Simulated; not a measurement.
## Molecular dynamics of Mg7Si8O24

Input file:

```yaml
accuracy: low
crystal:
  lattice:
    - [0.0, 7.03698, 4.87356]
    - [5.028396, 0.0, 4.87356]
    - [5.028396, 7.03698, 0.0]
  atoms:
    - { symbol: Mg, position: [0.40337575, 0.04251311, 0.37828034] }
    - { symbol: Mg, position: [0.91731136, 0.1149655, 0.80195597] }
    - { symbol: Mg, position: [0.55749756, 0.41200248, 0.67222988] }
    - { symbol: Si, position: [0.50127666, -0.00217458, 0.01044843] }
    - { symbol: Si, position: [0.22267632, 0.24325264, 0.77765663] }
    - { symbol: Si, position: [0.01426914, 0.01277785, 0.46941057] }
    - { symbol: Si, position: [0.75202519, 0.27057299, 0.25074302] }
    - { symbol: O, position: [0.91007317, 0.1556685, 0.33914887] }
    - { symbol: O, position: [0.58704821, 0.34402734, 0.15663176] }
    - { symbol: O, position: [0.66540182, 0.91795187, 0.09729272] }
    - { symbol: O, position: [0.84065683, 0.54304716, 0.40480849] }
    - { symbol: O, position: [0.27707488, 0.91043903, 0.27849301] }
    - { symbol: O, position: [0.04234191, 0.79116347, 0.0042455] }
    - { symbol: O, position: [0.43630831, 0.26829662, 0.01552562] }
    - { symbol: O, position: [0.27842758, 0.00028181, 0.67476394] }
    - { symbol: O, position: [0.23192004, 0.55643681, 0.24813513] }
    - { symbol: O, position: [0.4703456, 0.74068438, 0.4818497] }
    - { symbol: O, position: [0.08876639, 0.22732508, 0.46101665] }
    - { symbol: O, position: [0.21406136, 0.48039795, 0.85516024] }
    - { symbol: Mg, position: [0.63879004, 0.93033907, 0.62637825] }
    - { symbol: Mg, position: [0.8804344, 0.5923745, 0.8464429] }
    - { symbol: Mg, position: [0.404858, 0.55513186, 0.34682587] }
    - { symbol: Mg, position: [0.13452947, 0.87940885, 0.1378087] }
    - { symbol: Si, position: [-0.01027519, 0.50345678, 0.47998053] }
    - { symbol: Si, position: [0.72991448, 0.73295634, 0.27966653] }
    - { symbol: Si, position: [0.50077853, 0.4897946, -0.00072154] }
    - { symbol: Si, position: [0.24473873, 0.74933795, 0.76029319] }
    - { symbol: O, position: [0.44636593, 0.69406847, 0.80867909] }
    - { symbol: O, position: [0.07007434, 0.8427466, 0.67157752] }
    - { symbol: O, position: [0.15574785, 0.42301289, 0.60017616] }
    - { symbol: O, position: [0.35349611, 0.07412668, 0.88770795] }
    - { symbol: O, position: [0.78556906, 0.43071736, 0.77690336] }
    - { symbol: O, position: [0.51370671, 0.30107407, 0.51634432] }
    - { symbol: O, position: [0.92684949, 0.75942349, 0.53020958] }
    - { symbol: O, position: [0.75053751, 0.54312753, 0.19546282] }
    - { symbol: O, position: [0.71965962, 0.10999693, 0.73219001] }
    - { symbol: O, position: [0.96331605, 0.25789205, 0.97459377] }
    - { symbol: O, position: [0.56535564, 0.74135068, 0.98954479] }
    - { symbol: O, position: [0.72328016, 0.98315507, 0.31819027] }
basis:
  ecutwfc: 420.0
kpoints:
  mp_grid: { grid: [2, 2, 2] }
hamiltonian:
  xc: pbe
scf:
  occupations: { method: fermi_dirac, width: 0.05 }
  lower_state_search: "off"
md:
  timestep: 1.5
  n_steps: 180
  ensemble: nvt_nose_hoover
  temperature: 2400.0
  initial_velocities: maxwell_boltzmann
  seed: 262383
  nose_hoover: { tau: 100.0, chain_length: 3 }
```

Command:

```bash
$ dft run input.yaml --threads 2 --pin off --max-ram 5120MiB --backend cpu --events-out ev --progress --plain --runs-dir out
```

It goes on from the last frame of an earlier run, with new velocities.

Output, in part (step lines):

```
md step     0: t =     0.00 fs  T =  2400.0 K  F+E_penalty+E_count = -32202.00023376 eV  E_kin = 11.788512 eV  conserved = -32190.21172186 eV  (15 SCF iters)
md step     1: t =     1.50 fs  T =  2339.6 K  F+E_penalty+E_count = -32201.69993395 eV  E_kin = 11.492076 eV  conserved = -32190.20787416 eV  (14 SCF iters)
md step     2: t =     3.00 fs  T =  2246.3 K  F+E_penalty+E_count = -32201.23686626 eV  E_kin = 11.033482 eV  conserved = -32190.20355156 eV  (14 SCF iters)
md step     3: t =     4.50 fs  T =  2133.1 K  F+E_penalty+E_count = -32200.67641947 eV  E_kin = 10.477443 eV  conserved = -32190.19960109 eV  (13 SCF iters)
md step     4: t =     6.00 fs  T =  2012.6 K  F+E_penalty+E_count = -32200.08030577 eV  E_kin = 9.885415 eV  conserved = -32190.19645826 eV  (14 SCF iters)
md step     5: t =     7.50 fs  T =  1895.0 K  F+E_penalty+E_count = -32199.49908508 eV  E_kin = 9.307986 eV  conserved = -32190.19425200 eV  (10 SCF iters)
md step     6: t =     9.00 fs  T =  1787.9 K  F+E_penalty+E_count = -32198.96921400 eV  E_kin = 8.781758 eV  conserved = -32190.19295759 eV  (8 SCF iters)
md step     7: t =    10.50 fs  T =  1695.7 K  F+E_penalty+E_count = -32198.51286717 eV  E_kin = 8.329102 eV  conserved = -32190.19247103 eV  (8 SCF iters)
[... lines left out ...]
```

The steps, from the saved trajectory:

```
time (fs)  T (K)  potential energy less start (eV)  conserved less start (meV/atom)
        0   2400                             0.000                             0.00
        9   1788                             3.031                             0.48
       18   1469                             4.630                             0.40
       27   1475                             4.676                             0.37
       36   1605                             4.170                             0.43
       45   2007                             2.390                             0.29
       54   2178                             1.821                             0.21
       63   1718                             4.359                             0.52
       72   1629                             5.052                             0.51
       81   2011                             3.485                             0.34
       90   2033                             3.752                             0.40
       99   2048                             4.012                             0.23
      108   1855                             5.301                             0.54
      117   1938                             5.177                             0.62
      126   2458                             2.918                             0.29
      135   2283                             4.063                             0.52
      144   1916                             6.073                             0.65
      153   2009                             5.790                             0.66
      162   2467                             3.720                             0.24
      171   2154                             5.462                             0.95
      180   2293                             4.913                             0.41
      189   2423                             4.422                             0.36
      198   2292                             5.230                             0.79
      207   2234                             5.625                             0.24
      216   2003                             6.900                             0.78
      225   2422                             5.001                             0.77
      234   2503                             4.748                             0.38
      243   2114                             6.820                             0.89
      252   2423                             5.434                             0.44
      261   2199                             6.714                             0.97
      270   2412                             5.811                             0.46
```

All steps were run. The conserved energy stayed within 1.1 meV per atom of its start (net change 0.46 meV per atom), so the integration is sound. A run of 0.27 ps of so small a system gives no equilibrium averages. Limits of this set-up: coarse k mesh, no spin, though dangling bonds at a vacancy may carry it, a small cell, in which the defect meets its images, a typed lattice constant that wasn't relaxed here, low accuracy level.

Mean squared displacements from the first frame to the last, about the centre of mass: Mg 0.37 Å², Si 0.08 Å², O 0.14 Å².

Last frame:

```xyz
39
Lattice="0.0000 7.0370 4.8736 5.0284 0.0000 4.8736 5.0284 7.0370 0.0000" Properties=species:S:1:pos:R:3
Mg 2.077 4.970 2.398
Mg 5.059 11.965 5.032
Mg 5.055 9.351 5.072
Si -0.037 3.510 2.336
Si 4.998 7.172 2.337
Si 2.461 3.387 -0.077
Si 2.663 7.080 4.783
O 2.381 8.812 5.347
O 2.406 5.372 4.340
O 5.330 5.738 7.736
O 4.980 8.799 6.845
O 6.275 3.763 5.865
O 4.150 0.511 3.990
O 1.302 3.466 3.643
O 3.425 6.596 1.650
O 3.959 3.001 3.859
O 6.103 6.521 5.591
O 3.623 3.797 1.283
O 6.482 7.335 3.445
Mg 7.741 8.696 7.251
Mg 7.221 12.371 7.568
Mg 4.800 4.660 4.802
Mg 5.496 1.522 4.668
Si 4.888 3.400 2.636
Si 4.554 7.281 7.392
Si 2.534 3.377 4.875
Si 7.644 7.109 5.037
O 7.215 8.791 5.461
O 8.161 5.402 4.227
O 5.118 5.224 2.889
O 4.834 8.865 1.616
O 6.527 10.862 6.043
O 4.165 7.523 3.789
O 6.436 10.353 8.331
O 3.467 6.736 6.274
O 3.874 10.258 3.603
O 5.784 13.571 5.827
O 8.791 11.121 6.289
O 6.687 7.826 8.422
```

Run time: 26 min on 2 threads of Intel(R) Xeon(R) Platinum 8375C CPU @ 2.90GHz (Ice Lake) (shared host), peak memory 1.3 GiB.
